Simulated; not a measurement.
Molecular dynamics of ThS2

The input (input.yaml):

```yaml
crystal:
  lattice:
    - [-7.386152, -4.343062, 0.0]
    - [7.386152, -4.343062, 0.0]
    - [0.0, 0.0, 8.756255]
  atoms:
    - { symbol: Th, position: [0.251275, 0.498725, 0.11982] }
    - { symbol: Th, position: [0.998725, 0.251275, 0.61982] }
    - { symbol: Th, position: [0.001275, 0.748725, 0.38018] }
    - { symbol: Th, position: [0.748725, 0.501275, 0.88018] }
    - { symbol: S, position: [0.94515, 0.80485, 0.0698] }
    - { symbol: S, position: [0.80485, 0.44515, 0.5698] }
    - { symbol: S, position: [0.19515, 0.55485, 0.4302] }
    - { symbol: S, position: [0.05485, 0.19515, 0.9302] }
    - { symbol: S, position: [0.88985, 0.86015, 0.6662] }
    - { symbol: S, position: [0.86015, 0.38985, 0.1662] }
    - { symbol: S, position: [0.13985, 0.61015, 0.8338] }
    - { symbol: S, position: [0.11015, 0.13985, 0.3338] }
    - { symbol: Th, position: [0.751275, 0.998725, 0.11982] }
    - { symbol: Th, position: [0.498725, 0.751275, 0.61982] }
    - { symbol: Th, position: [0.501275, 0.248725, 0.38018] }
    - { symbol: Th, position: [0.248725, 0.001275, 0.88018] }
    - { symbol: S, position: [0.44515, 0.30485, 0.0698] }
    - { symbol: S, position: [0.30485, 0.94515, 0.5698] }
    - { symbol: S, position: [0.69515, 0.05485, 0.4302] }
    - { symbol: S, position: [0.55485, 0.69515, 0.9302] }
    - { symbol: S, position: [0.38985, 0.36015, 0.6662] }
    - { symbol: S, position: [0.36015, 0.88985, 0.1662] }
    - { symbol: S, position: [0.63985, 0.11015, 0.8338] }
    - { symbol: S, position: [0.61015, 0.63985, 0.3338] }
basis:
  ecutwfc: 420.0
kpoints:
  mp_grid: { grid: [2, 2, 2] }
hamiltonian:
  xc: pbe
scf:
  occupations: { method: fermi_dirac, width: 0.24 }
  lower_state_search: "off"
md:
  timestep: 1.5
  n_steps: 110
  ensemble: nvt_langevin
  temperature: 2800.0
  initial_velocities: maxwell_boltzmann
  seed: 135829
  friction: 0.02
```

Launched with:

```bash
$ dft run input.yaml --threads 4 --pin off --max-ram 10240MiB --backend cpu --events-out ev --progress --plain --runs-dir out
```

It starts from an unrelaxed structure (largest force component 0.13 eV/Å).

Output, in part (one step line in 4):

```
md step     0: t =     0.00 fs  T =  2683.3 K  F+E_penalty+E_count = -120350.19453679 eV  E_kin = 8.324344 eV  (8 SCF iters)
md step     4: t =     6.00 fs  T =  3136.4 K  F+E_penalty+E_count = -120349.78344118 eV  E_kin = 9.730003 eV  (7 SCF iters)
md step     8: t =    12.00 fs  T =  2753.5 K  F+E_penalty+E_count = -120348.58888215 eV  E_kin = 8.542048 eV  (5 SCF iters)
md step    12: t =    18.00 fs  T =  2302.5 K  F+E_penalty+E_count = -120347.03855110 eV  E_kin = 7.143026 eV  (5 SCF iters)
md step    16: t =    24.00 fs  T =  2035.7 K  F+E_penalty+E_count = -120345.68773301 eV  E_kin = 6.315136 eV  (6 SCF iters)
md step    20: t =    30.00 fs  T =  1992.9 K  F+E_penalty+E_count = -120344.77731388 eV  E_kin = 6.182325 eV  (7 SCF iters)
md step    24: t =    36.00 fs  T =  1945.8 K  F+E_penalty+E_count = -120344.13801588 eV  E_kin = 6.036343 eV  (5 SCF iters)
md step    28: t =    42.00 fs  T =  2121.5 K  F+E_penalty+E_count = -120343.77634092 eV  E_kin = 6.581349 eV  (5 SCF iters)
md step    32: t =    48.00 fs  T =  2131.8 K  F+E_penalty+E_count = -120343.62801493 eV  E_kin = 6.613338 eV  (5 SCF iters)
md step    36: t =    54.00 fs  T =  2034.3 K  F+E_penalty+E_count = -120343.51834740 eV  E_kin = 6.310801 eV  (5 SCF iters)
md step    40: t =    60.00 fs  T =  2689.3 K  F+E_penalty+E_count = -120343.57260789 eV  E_kin = 8.342761 eV  (7 SCF iters)
md step    44: t =    66.00 fs  T =  2507.9 K  F+E_penalty+E_count = -120343.56529888 eV  E_kin = 7.780006 eV  (5 SCF iters)
md step    48: t =    72.00 fs  T =  3041.4 K  F+E_penalty+E_count = -120343.32682757 eV  E_kin = 9.435005 eV  (5 SCF iters)
md step    52: t =    78.00 fs  T =  2476.5 K  F+E_penalty+E_count = -120342.99672490 eV  E_kin = 7.682784 eV  (5 SCF iters)
md step    56: t =    84.00 fs  T =  2291.3 K  F+E_penalty+E_count = -120342.77227707 eV  E_kin = 7.108195 eV  (6 SCF iters)
md step    60: t =    90.00 fs  T =  2097.8 K  F+E_penalty+E_count = -120342.48458512 eV  E_kin = 6.508012 eV  (8 SCF iters)
md step    64: t =    96.00 fs  T =  2388.2 K  F+E_penalty+E_count = -120342.54506078 eV  E_kin = 7.408813 eV  (6 SCF iters)
md step    68: t =   102.00 fs  T =  2468.8 K  F+E_penalty+E_count = -120342.92349352 eV  E_kin = 7.658740 eV  (6 SCF iters)
md step    72: t =   108.00 fs  T =  2791.2 K  F+E_penalty+E_count = -120343.60760008 eV  E_kin = 8.658967 eV  (6 SCF iters)
md step    76: t =   114.00 fs  T =  2811.1 K  F+E_penalty+E_count = -120344.15886435 eV  E_kin = 8.720744 eV  (6 SCF iters)
md step    80: t =   120.00 fs  T =  2384.5 K  F+E_penalty+E_count = -120344.21452492 eV  E_kin = 7.397332 eV  (8 SCF iters)
md step    84: t =   126.00 fs  T =  2327.8 K  F+E_penalty+E_count = -120343.79144230 eV  E_kin = 7.221312 eV  (6 SCF iters)
md step    88: t =   132.00 fs  T =  2169.9 K  F+E_penalty+E_count = -120343.13745377 eV  E_kin = 6.731525 eV  (6 SCF iters)
md step    92: t =   138.00 fs  T =  2001.0 K  F+E_penalty+E_count = -120342.70667654 eV  E_kin = 6.207672 eV  (5 SCF iters)
md step    96: t =   144.00 fs  T =  2111.6 K  F+E_penalty+E_count = -120342.62782448 eV  E_kin = 6.550772 eV  (6 SCF iters)
md step   100: t =   150.00 fs  T =  2529.5 K  F+E_penalty+E_count = -120343.09010792 eV  E_kin = 7.847209 eV  (8 SCF iters)
md step   104: t =   156.00 fs  T =  2735.0 K  F+E_penalty+E_count = -120343.64014523 eV  E_kin = 8.484762 eV  (6 SCF iters)
md step   108: t =   162.00 fs  T =  2292.8 K  F+E_penalty+E_count = -120344.03750767 eV  E_kin = 7.112719 eV  (6 SCF iters)
md step   110: t =   165.00 fs  T =  2639.3 K  F+E_penalty+E_count = -120344.04626786 eV  E_kin = 8.187771 eV  (8 SCF iters)
```

The run went to its last step. The mean temperature of the second half is 13 % below the set value. A run of 0.17 ps of so small a system gives no equilibrium averages.

Mean squared displacements from the first frame to the last, about the centre of mass: Th 0.09 Å², S 0.16 Å².

Last frame:

```xyz
24
Lattice="-7.3862 -4.3431 0.0000 7.3862 -4.3431 0.0000 0.0000 0.0000 8.7563" Properties=species:S:1:pos:R:3
Th 2.099 -3.218 0.728
Th -5.139 -5.278 5.714
Th 5.671 -3.563 3.459
Th -1.835 -5.551 8.117
S -1.239 -7.787 0.502
S -2.607 -5.497 5.218
S 2.959 -3.031 3.766
S 0.710 -1.294 8.315
S -0.295 -7.741 6.176
S -3.535 -5.494 1.536
S 3.365 -3.408 7.069
S 0.573 -1.182 2.697
Th 1.848 -7.800 1.041
Th 1.750 -5.465 5.430
Th -1.668 -3.481 3.254
Th -1.742 -1.129 7.662
S -1.217 -3.279 0.676
S 4.418 -5.588 4.778
S -4.659 -3.286 3.974
S 0.756 -5.421 8.234
S 0.141 -3.156 5.395
S 4.170 -6.002 1.372
S -4.074 -2.860 6.957
S 0.367 -5.580 2.763
```

The run took 16 min on 4 threads of Intel(R) Xeon(R) Platinum 8259CL CPU @ 2.50GHz (Skylake/Cascade Lake) (shared host), peak memory 2.5 GiB.
